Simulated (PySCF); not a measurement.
**C4H12Cl2Si2: NMR shifts at several levels of theory**

How much do the NMR shifts of C4H12Cl2Si2 (`C[Si](C)(Cl)[Si](C)(C)Cl`) depend on the level of theory, and what does each level cost?

Computed with PySCF 2.14.0, with density-fitted response routines of our own, on a single molecule in the gas phase. Atoms count from 0, in the outputs and in this text.

**What was measured.**

From U. Herzog, Habilitationsschrift, TU Bergakademie Freiberg, 2002/2003, for a solution: ²⁹Si shift of Si1, Si4 against TMS 17.4 ppm.

The runs below are set against these values where they give the same quantity.

**1. The molecule as given**

20 atoms, charge 0, multiplicity 1; geometry from: GFN2-xTB.

Bonds of the start (Å): C0–Si1 1.91, Si1–C2 1.91, Si1–Cl3 2.05, Si1–Si4 2.34, Si4–C5 1.91, Si4–C6 1.91, Si4–Cl7 2.05, C0–H8 1.09, C0–H9 1.09, C0–H10 1.09, C2–H11 1.09, C2–H12 1.09, C2–H13 1.09, C5–H14 1.09, C5–H15 1.09, C5–H16 1.09, C6–H17 1.09, C6–H18 1.09, C6–H19 1.09.

**2. Geometry optimisation at PBE0-D3(BJ)/def2-SVP**

What the job is given:

```
{"job": {"xc": "PBE0", "basis": "def2-SVP", "d3": "d3bj", "grid": 1, "kind": "geom"}, "charge": 0, "multiplicity": 1}
C      1.642526     1.493558    -0.573513
Si     1.177181    -0.340706    -0.316309
C      2.205648    -1.040257     1.132047
Cl     1.788057    -1.328072    -2.003846
Si    -1.129647    -0.579601     0.010559
C     -2.126653    -0.356300    -1.601395
C     -1.763263     0.676329     1.301708
Cl    -1.592213    -2.437652     0.738130
H      1.115588     1.920276    -1.421970
H      2.706087     1.607244    -0.764039
H      1.399147     2.091039     0.299241
H      2.005857    -2.098661     1.274710
H      3.273306    -0.930347     0.958384
H      1.968267    -0.535506     2.063812
H     -2.011841     0.647509    -1.999062
H     -3.188213    -0.532192    -1.446608
H     -1.788533    -1.050494    -2.365472
H     -1.272030     0.537786     2.260398
H     -1.582809     1.698081     0.983315
H     -2.831609     0.568644     1.466875
```

Standard output:

```text
step   0  E = -1657.88755646  max force = 0.023830
step   1  E = -1657.89380828  max force = 0.005261
step   2  E = -1657.89438339  max force = 0.002719
step   3  E = -1657.89448849  max force = 0.000592
step   4  E = -1657.89450307  max force = 0.000624
step   5  E = -1657.89450345  max force = 0.000863
step   6  E = -1657.89450428  max force = 0.000702
step   7  E = -1657.89451417  max force = 0.000293
optimisation converged
```

It took 4.4 min on 1 thread, shared host.

Step by step:

| step | energy from step 0 (eV) | largest force component (eV/Å) |
| --- | --- | --- |
| 0 | 0.0000 | 1.2254 |
| 1 | -0.1701 | 0.2705 |
| 2 | -0.1858 | 0.1398 |
| 3 | -0.1886 | 0.0304 |
| 4 | -0.1890 | 0.0321 |
| 5 | -0.1890 | 0.0444 |
| 6 | -0.1891 | 0.0361 |
| 7 | -0.1893 | 0.0151 |

Distances of close pairs at the start and the end, largest changes first:

| bond | before (Å) | after (Å) | change (Å) |
| --- | --- | --- | --- |
| Si4–Cl7 | 2.048 | 2.099 | +0.051 |
| Si1–Cl3 | 2.048 | 2.099 | +0.051 |
| Si1–C2 | 1.909 | 1.870 | -0.039 |
| Si4–C5 | 1.908 | 1.870 | -0.038 |
| Si4–C6 | 1.909 | 1.875 | -0.035 |
| C0–Si1 | 1.910 | 1.876 | -0.034 |
| C0–H10 | 1.085 | 1.102 | +0.017 |
| C6–H18 | 1.085 | 1.102 | +0.017 |

The final coordinates are the input of the step that follows.

| at the end point | value |
| --- | --- |
| rotational constants (GHz, main isotopes) | 1.162, 0.692, 0.656 |
| dipole moment (D) | 3.19 |

**3. NMR shieldings: PBE0/def2-SVP**

What the job is given:

```
{"job": {"kind": "nmr", "xc": "PBE0", "basis": "def2-SVP", "pop": true}, "charge": 0, "multiplicity": 1}
C      1.817946     1.417265    -0.437887
Si     1.169316    -0.327698    -0.209024
C      2.008481    -1.190844     1.221682
Cl     1.599603    -1.399728    -1.961773
Si    -1.167048    -0.427956    -0.042951
C     -1.957931    -0.215624    -1.724536
C     -1.871575     0.766717     1.218457
Cl    -1.588932    -2.371524     0.629257
H      1.348525     1.910572    -1.302116
H      2.907133     1.403370    -0.601542
H      1.612712     2.020693     0.461328
H      1.619771    -2.214429     1.327037
H      3.098091    -1.238046     1.070595
H      1.809463    -0.649452     2.160854
H     -1.793752     0.808876    -2.096127
H     -3.041932    -0.402418    -1.679682
H     -1.505571    -0.916708    -2.441480
H     -1.423316     0.608971     2.210917
H     -1.677344     1.806840     0.910188
H     -2.960767     0.631271     1.309696
```

With the program's defaults for keys left out, this is: GIAO PBE0/def2-SVP NMR shielding, non-relativistic, gas phase.

Standard output:

```text
coarse grid: 18280 points
cycle   1  E = -1657.5970163049  dE =  2.855e-01  |g| = 5.789e-01  |ddm| = 4.283e+00
cycle   2  E = -1657.5836909944  dE =  1.333e-02  |g| = 6.191e-01  |ddm| = 1.428e+00
cycle   3  E = -1657.6877559301  dE = -1.041e-01  |g| = 4.241e-02  |ddm| = 7.409e-01
cycle   4  E = -1657.6882739344  dE = -5.180e-04  |g| = 1.416e-02  |ddm| = 7.989e-02
cycle   5  E = -1657.6883326749  dE = -5.874e-05  |g| = 3.556e-03  |ddm| = 2.316e-02
cycle   6  E = -1657.6883362603  dE = -3.585e-06  |g| = 6.420e-04  |ddm| = 6.278e-03
final grid: 156640 points
cycle   7  E = -1657.8724826287  dE = -2.448e-05  |g| = 8.728e-03  |ddm| = 2.548e-02
cycle   8  E = -1657.8724760321  dE =  6.597e-06  |g| = 1.006e-02  |ddm| = 1.708e-02
cycle   9  E = -1657.8725028654  dE = -2.683e-05  |g| = 4.906e-04  |ddm| = 9.487e-03
cycle  10  E = -1657.8725029354  dE = -6.998e-08  |g| = 8.700e-05  |ddm| = 1.054e-03
cycle  11  E = -1657.8725029371  dE = -1.727e-09  |g| = 4.492e-05  |ddm| = 1.717e-04
cycle  12  E = -1657.8725029377  dE = -6.276e-10  |g| = 4.794e-06  |ddm| = 6.360e-05
converged SCF energy = -1657.8725029377

GIAO shielding tensors (ppm)
atom      isotropic    diamagn.    paramagn.     s11        s22        s33       span
  0 C      191.048     250.467     -59.419    181.079    193.219    198.845     17.766
  1 Si     373.698     883.203    -509.505    339.498    370.210    411.387     71.890
  2 C      191.747     249.925     -58.178    182.843    193.240    199.158     16.315
  3 Cl     991.682    1149.015    -157.333    955.298   1002.255   1017.495     62.196
  4 Si     373.442     883.150    -509.708    339.891    368.613    411.821     71.930
  5 C      191.635     250.052     -58.417    182.577    192.978    199.349     16.771
  6 C      191.116     250.429     -59.312    180.877    193.375    199.097     18.220
  7 Cl     992.611    1148.900    -156.289    957.967   1000.731   1019.136     61.169
  8 H       30.890      31.907      -1.017     26.795     29.177     36.699      9.905
  9 H       30.705      29.070       1.635     26.545     28.159     37.410     10.865
 10 H       31.298      32.180      -0.882     27.053     28.926     37.915     10.862
 11 H       30.391      30.746      -0.356     25.690     29.672     35.809     10.119
 12 H       30.803      28.652       2.152     26.583     28.159     37.667     11.085
 13 H       31.262      31.632      -0.369     27.104     28.714     37.969     10.865
 14 H       31.288      31.707      -0.419     27.150     28.716     37.997     10.846
 15 H       30.822      28.670       2.152     26.569     28.188     37.710     11.141
 16 H       30.320      30.914      -0.594     25.492     29.847     35.622     10.130
 17 H       30.882      31.829      -0.947     26.833     29.112     36.702      9.869
 18 H       31.303      32.198      -0.894     27.015     28.973     37.922     10.906
 19 H       30.697      29.023       1.674     26.523     28.160     37.407     10.884
```

Run time: 51 s. Hardware: 1 thread, shared host.

Shifts follow as δ = σ(reference) − σ, with reference shieldings (ppm) from runs at the same level and on the same kind of geometry: ¹H TMS 31.34, ¹³C TMS 193.7, ²⁹Si TMS 407.2, ³⁵Cl HCl 968. The references are single molecules in the gas phase. Atoms listed in one row are averaged.

| atoms | environment | σ (ppm) | δ (ppm) | measured |
| --- | --- | --- | --- | --- |
| C0, C2, C5, C6 | methyl carbon bonded to Si | 191.4 | 2.3 | – |
| H8, H9, H10, H11, H12 and 7 more | hydrogen on a methyl carbon bonded to Si | 30.89 | 0.45 | – |
| Si1, Si4 | silicon bonded to 2 C, Cl, Si | 373.6 | 33.6 | 17.4 |
| Cl3, Cl7 | chlorine bonded to Si | 992 | -24 | – |

Measured data from: solution; U. Herzog, Habilitationsschrift, TU Bergakademie Freiberg, 2002/2003, against TMS.

The run also stored atomic charges by several schemes (e):

| atoms | Mulliken | IAO | Hirshfeld | ESP fit |
| --- | --- | --- | --- | --- |
| C0, C2, C5, C6 | -0.32 | -0.70 | -0.21 | -0.62 |
| Si1, Si4 | 0.44 | 0.81 | 0.30 | 0.50 |
| Cl3, Cl7 | -0.29 | -0.34 | -0.14 | -0.23 |

Mayer bond orders: C0–Si1 1.01, Si1–C2 1.03, Si1–Cl3 1.02, Si1–Si4 0.93, Si4–C5 1.03, Si4–C6 1.01, Si4–Cl7 1.02.

**4. NMR shieldings: PBE0/cc-pVDZ**

The job, as its differences from that of step 3:

```diff
@@ -1,2 +1,2 @@
-{"job": {"kind": "nmr", "xc": "PBE0", "basis": "def2-SVP", "pop": true}, "charge": 0, "multiplicity": 1}
+{"job": {"kind": "nmr", "xc": "PBE0", "basis": "cc-pVDZ", "pop": true}, "charge": 0, "multiplicity": 1}
 C      1.817946     1.417265    -0.437887
```

Level: GIAO PBE0/cc-pVDZ NMR shielding, non-relativistic, gas phase.

Standard output:

```text
coarse grid: 18280 points
cycle   1  E = -1658.3355554693  dE =  4.175e-01  |g| = 5.936e-01  |ddm| = 7.613e+00
cycle   2  E = -1658.3222123057  dE =  1.334e-02  |g| = 6.315e-01  |ddm| = 2.545e+00
cycle   3  E = -1658.4313454539  dE = -1.091e-01  |g| = 4.540e-02  |ddm| = 1.283e+00
cycle   4  E = -1658.4319645399  dE = -6.191e-04  |g| = 1.379e-02  |ddm| = 1.432e-01
cycle   5  E = -1658.4320219529  dE = -5.741e-05  |g| = 3.576e-03  |ddm| = 3.657e-02
cycle   6  E = -1658.4320256866  dE = -3.734e-06  |g| = 6.715e-04  |ddm| = 9.088e-03
final grid: 156640 points
cycle   7  E = -1658.4626442246  dE = -1.708e-05  |g| = 9.423e-03  |ddm| = 5.681e-02
cycle   8  E = -1658.4626362061  dE =  8.018e-06  |g| = 1.092e-02  |ddm| = 3.553e-02
cycle   9  E = -1658.4626678450  dE = -3.164e-05  |g| = 5.427e-04  |ddm| = 1.934e-02
cycle  10  E = -1658.4626679369  dE = -9.185e-08  |g| = 8.990e-05  |ddm| = 1.479e-03
cycle  11  E = -1658.4626679389  dE = -1.985e-09  |g| = 4.343e-05  |ddm| = 2.926e-04
cycle  12  E = -1658.4626679394  dE = -5.734e-10  |g| = 6.606e-06  |ddm| = 1.108e-04
converged SCF energy = -1658.4626679394

GIAO shielding tensors (ppm)
atom      isotropic    diamagn.    paramagn.     s11        s22        s33       span
  0 C      193.637     247.525     -53.888    183.616    195.974    201.321     17.705
  1 Si     384.743     886.634    -501.891    352.593    379.737    421.899     69.306
  2 C      194.354     247.058     -52.704    185.311    195.990    201.760     16.449
  3 Cl     985.417    1150.609    -165.192    948.425    989.002   1018.824     70.399
  4 Si     384.484     886.599    -502.116    352.992    378.205    422.254     69.261
  5 C      194.246     247.151     -52.905    185.045    195.750    201.944     16.899
  6 C      193.710     247.484     -53.774    183.405    196.125    201.600     18.195
  7 Cl     986.607    1150.522    -163.915    950.617    987.574   1021.628     71.011
  8 H       30.847      31.374      -0.527     26.810     29.185     36.546      9.736
  9 H       30.644      28.619       2.025     26.585     28.047     37.301     10.716
 10 H       31.228      31.692      -0.464     26.993     28.920     37.771     10.778
 11 H       30.333      30.278       0.055     25.695     29.734     35.571      9.877
 12 H       30.757      28.203       2.554     26.636     28.078     37.557     10.921
 13 H       31.200      31.126       0.074     27.077     28.692     37.831     10.754
 14 H       31.224      31.188       0.036     27.120     28.693     37.858     10.739
 15 H       30.774      28.223       2.552     26.620     28.106     37.596     10.976
 16 H       30.266      30.430      -0.164     25.497     29.920     35.380      9.883
 17 H       30.840      31.302      -0.462     26.852     29.119     36.549      9.698
 18 H       31.235      31.711      -0.477     26.957     28.970     37.778     10.821
 19 H       30.637      28.574       2.063     26.562     28.052     37.297     10.735
```

Run time: 54 s. Hardware: 1 thread, shared host.

This run: δ C0 2.8, Si1 34.0, Cl3 -25, H8 0.46 ppm (means over like atoms).

**5. Shielding tensors: PBE0/aug-cc-pVDZ**

The job, as its differences from that of step 4:

```diff
@@ -1,2 +1,2 @@
-{"job": {"kind": "nmr", "xc": "PBE0", "basis": "cc-pVDZ", "pop": true}, "charge": 0, "multiplicity": 1}
+{"job": {"kind": "nmr", "xc": "PBE0", "basis": "aug-cc-pVDZ", "pop": true}, "charge": 0, "multiplicity": 1}
 C      1.817946     1.417265    -0.437887
```

With the program's defaults for keys left out, this is: GIAO PBE0/aug-cc-pVDZ NMR shielding, non-relativistic, gas phase.

Standard output:

```text
coarse grid: 18280 points
cycle   1  E = -1658.3558810200  dE =  4.031e-01  |g| = 5.989e-01  |ddm| = 9.938e+00
cycle   2  E = -1658.3403118170  dE =  1.557e-02  |g| = 6.423e-01  |ddm| = 2.840e+00
cycle   3  E = -1658.4519658155  dE = -1.117e-01  |g| = 4.558e-02  |ddm| = 1.456e+00
cycle   4  E = -1658.4525704744  dE = -6.047e-04  |g| = 1.698e-02  |ddm| = 1.822e-01
cycle   5  E = -1658.4526609521  dE = -9.048e-05  |g| = 3.721e-03  |ddm| = 5.034e-02
cycle   6  E = -1658.4526649098  dE = -3.958e-06  |g| = 8.986e-04  |ddm| = 1.131e-02
final grid: 156640 points
cycle   7  E = -1658.4833423123  dE = -2.429e-05  |g| = 9.540e-03  |ddm| = 2.094e-01
cycle   8  E = -1658.4833329646  dE =  9.348e-06  |g| = 1.124e-02  |ddm| = 4.315e-02
cycle   9  E = -1658.4833665151  dE = -3.355e-05  |g| = 5.945e-04  |ddm| = 2.200e-02
cycle  10  E = -1658.4833666239  dE = -1.088e-07  |g| = 1.121e-04  |ddm| = 1.781e-03
cycle  11  E = -1658.4833666272  dE = -3.252e-09  |g| = 4.981e-05  |ddm| = 4.538e-04
cycle  12  E = -1658.4833666279  dE = -7.672e-10  |g| = 9.012e-06  |ddm| = 1.599e-04
converged SCF energy = -1658.4833666279

GIAO shielding tensors (ppm)
atom      isotropic    diamagn.    paramagn.     s11        s22        s33       span
  0 C      192.541     174.338      18.203    183.014    194.470    200.141     17.127
  1 Si     390.053     860.062    -470.009    355.244    388.858    426.056     70.812
  2 C      193.134     176.797      16.337    184.392    194.347    200.663     16.271
  3 Cl     971.166    1141.438    -170.271    924.949    980.484   1008.066     83.116
  4 Si     389.640     860.327    -470.687    355.345    387.352    426.223     70.879
  5 C      192.942     176.617      16.325    184.067    194.049    200.710     16.643
  6 C      192.625     174.447      18.177    182.800    194.741    200.333     17.533
  7 Cl     972.307    1141.435    -169.128    926.907    978.984   1011.031     84.124
  8 H       30.909      23.172       7.736     26.947     29.250     36.528      9.581
  9 H       30.705      28.652       2.054     26.669     28.264     37.183     10.513
 10 H       31.256      19.196      12.060     27.054     28.953     37.760     10.706
 11 H       30.415      24.407       6.009     25.866     29.840     35.540      9.675
 12 H       30.821      28.883       1.938     26.716     28.302     37.445     10.729
 13 H       31.256      20.191      11.065     27.190     28.713     37.864     10.674
 14 H       31.274      20.073      11.201     27.226     28.712     37.884     10.658
 15 H       30.834      28.962       1.873     26.689     28.332     37.483     10.794
 16 H       30.341      24.199       6.142     25.666     30.014     35.343      9.677
 17 H       30.902      23.174       7.728     26.992     29.184     36.531      9.539
 18 H       31.261      19.107      12.154     27.015     29.001     37.767     10.752
 19 H       30.694      28.851       1.843     26.646     28.261     37.176     10.530
```

It took 1.8 min on 1 thread, shared host.

In short: δ C0 2.3, Si1 26.9, Cl3 -4, H8 0.51 ppm (means over like atoms).

**6. Nuclear shieldings: PBE0/pcSseg-0**

The job, as its differences from that of step 5:

```diff
@@ -1,2 +1,2 @@
-{"job": {"kind": "nmr", "xc": "PBE0", "basis": "aug-cc-pVDZ", "pop": true}, "charge": 0, "multiplicity": 1}
+{"job": {"kind": "nmr", "xc": "PBE0", "basis": "pcSseg-0", "pop": true}, "charge": 0, "multiplicity": 1}
 C      1.817946     1.417265    -0.437887
```

With the program's defaults for keys left out, this is: GIAO PBE0/pcSseg-0 NMR shielding, non-relativistic, gas phase.

Standard output:

```text
coarse grid: 18280 points
cycle   1  E = -1656.1307366564  dE =  2.096e-01  |g| = 5.554e-01  |ddm| = 4.401e+00
cycle   2  E = -1656.1194364671  dE =  1.130e-02  |g| = 6.003e-01  |ddm| = 1.884e+00
cycle   3  E = -1656.2193411683  dE = -9.990e-02  |g| = 1.339e-02  |ddm| = 9.583e-01
cycle   4  E = -1656.2193942270  dE = -5.306e-05  |g| = 6.990e-03  |ddm| = 3.787e-02
cycle   5  E = -1656.2194087398  dE = -1.451e-05  |g| = 2.106e-03  |ddm| = 1.467e-02
cycle   6  E = -1656.2194099552  dE = -1.215e-06  |g| = 5.462e-04  |ddm| = 4.411e-03
final grid: 156640 points
cycle   7  E = -1656.3646847491  dE = -1.512e-05  |g| = 6.326e-03  |ddm| = 2.289e-02
cycle   8  E = -1656.3646805474  dE =  4.202e-06  |g| = 7.528e-03  |ddm| = 1.603e-02
cycle   9  E = -1656.3646952360  dE = -1.469e-05  |g| = 2.666e-04  |ddm| = 9.037e-03
cycle  10  E = -1656.3646952547  dE = -1.866e-08  |g| = 7.908e-05  |ddm| = 7.191e-04
cycle  11  E = -1656.3646952563  dE = -1.573e-09  |g| = 2.807e-05  |ddm| = 1.613e-04
cycle  12  E = -1656.3646952565  dE = -2.128e-10  |g| = 4.132e-06  |ddm| = 4.551e-05
converged SCF energy = -1656.3646952565

GIAO shielding tensors (ppm)
atom      isotropic    diamagn.    paramagn.     s11        s22        s33       span
  0 C      190.459     260.297     -69.839    178.809    193.311    199.256     20.447
  1 Si     306.060     878.178    -572.118    248.567    303.550    366.063    117.496
  2 C      191.293     260.607     -69.314    180.613    193.146    200.119     19.506
  3 Cl    1034.240    1147.594    -113.355    989.154   1028.527   1085.038     95.884
  4 Si     305.499     878.112    -572.613    249.254    301.812    365.433    116.179
  5 C      191.182     260.651     -69.469    180.315    192.821    200.411     20.096
  6 C      190.546     260.327     -69.781    178.619    193.455    199.565     20.946
  7 Cl    1034.751    1147.510    -112.760    991.414   1028.736   1084.102     92.689
  8 H       32.358      31.719       0.640     27.840     30.661     38.574     10.734
  9 H       32.051      31.179       0.872     27.419     29.379     39.354     11.935
 10 H       32.639      31.868       0.771     27.873     30.347     39.696     11.823
 11 H       31.820      31.045       0.775     26.630     31.212     37.616     10.986
 12 H       32.161      30.959       1.202     27.487     29.440     39.556     12.068
 13 H       32.635      31.573       1.062     27.984     30.093     39.827     11.844
 14 H       32.658      31.603       1.055     28.034     30.081     39.860     11.825
 15 H       32.183      30.968       1.215     27.482     29.469     39.599     12.116
 16 H       31.757      31.081       0.676     26.445     31.431     37.395     10.950
 17 H       32.358      31.694       0.664     27.891     30.589     38.595     10.704
 18 H       32.649      31.867       0.782     27.826     30.420     39.700     11.873
 19 H       32.045      31.147       0.898     27.403     29.382     39.350     11.946
```

It took 20 s on 1 thread, shared host.

Key values: δ C0 2.6, Si1 42.7, Cl3 -82, H8 0.56 ppm (means over like atoms).

**7. Side by side: NMR shifts**

Shifts (ppm), means over like atoms, with basis size and wall time:

| run | C0 | H8 | Si1 | Cl3 | functions | time |
| --- | --- | --- | --- | --- | --- | --- |
| PBE0/def2-SVP | 2.3 | 0.45 | 33.6 | -24 | 188 | 51 s |
| PBE0/cc-pVDZ | 2.8 | 0.46 | 34.0 | -25 | 188 | 54 s |
| PBE0/aug-cc-pVDZ | 2.3 | 0.51 | 26.9 | -4 | 308 | 1.8 min |
| PBE0/pcSseg-0 | 2.6 | 0.56 | 42.7 | -82 | 112 | 20 s |
| measured | – | – | 17.4 | – | – | – |

Measured: solution; U. Herzog, Habilitationsschrift, TU Bergakademie Freiberg, 2002/2003.

**8. Results**

| quantity | value |
| --- | --- |
| rotational constants (main isotopes) | 1.16, 0.69, 0.66 GHz |
| ¹³C shifts against TMS (PBE0/def2-SVP, means over atoms taken as alike) | 2.3 ppm |
| ¹H shifts against TMS (PBE0/def2-SVP, means over atoms taken as alike) | 0.45 ppm |
| ²⁹Si shifts against TMS (PBE0/def2-SVP, means over atoms taken as alike) | 33.6 ppm |
| ³⁵Cl shifts against HCl (PBE0/def2-SVP, means over atoms taken as alike) | -24 ppm |
| measured, and computed on the same scale | Si1 δ 17.4, 33.6 ppm |
| range of the shift of Cl3 | -82 to -4 ppm |

In words: Single values in the summary come from the first run of each kind that ended normally (PBE0/def2-SVP), which need not be the best level. The optimisation took 7 steps and gained 0.189 eV; among the close pairs (by a distance rule), Si4–Cl7 changed most, from 2.048 to 2.099 Å. No frequency check was run at this level, so the end point may be a saddle. At PBE0/def2-SVP: The widest tensor belongs to Si1, Si4: span 72 ppm, with a paramagnetic part of -510 ppm. The one measured ²⁹Si shift is missed by +16.2 ppm (computed less measured, unscaled). Vibration, temperature and solvent are missing from the calculation, and it holds one conformer, so part of the miss against the measured shifts is not the functional's. Across the 4 runs the shift of Cl3 (with its like atoms) moves most, between -82 (PBE0/pcSseg-0) and -4 ppm (PBE0/aug-cc-pVDZ). For the one measured ²⁹Si shift, PBE0/aug-cc-pVDZ misses least (9.5 ppm, 1.8 min) and PBE0/pcSseg-0 most (25.3 ppm, 20 s). One molecule ranks no method: errors cancel, and vibration and temperature are missing from all runs.
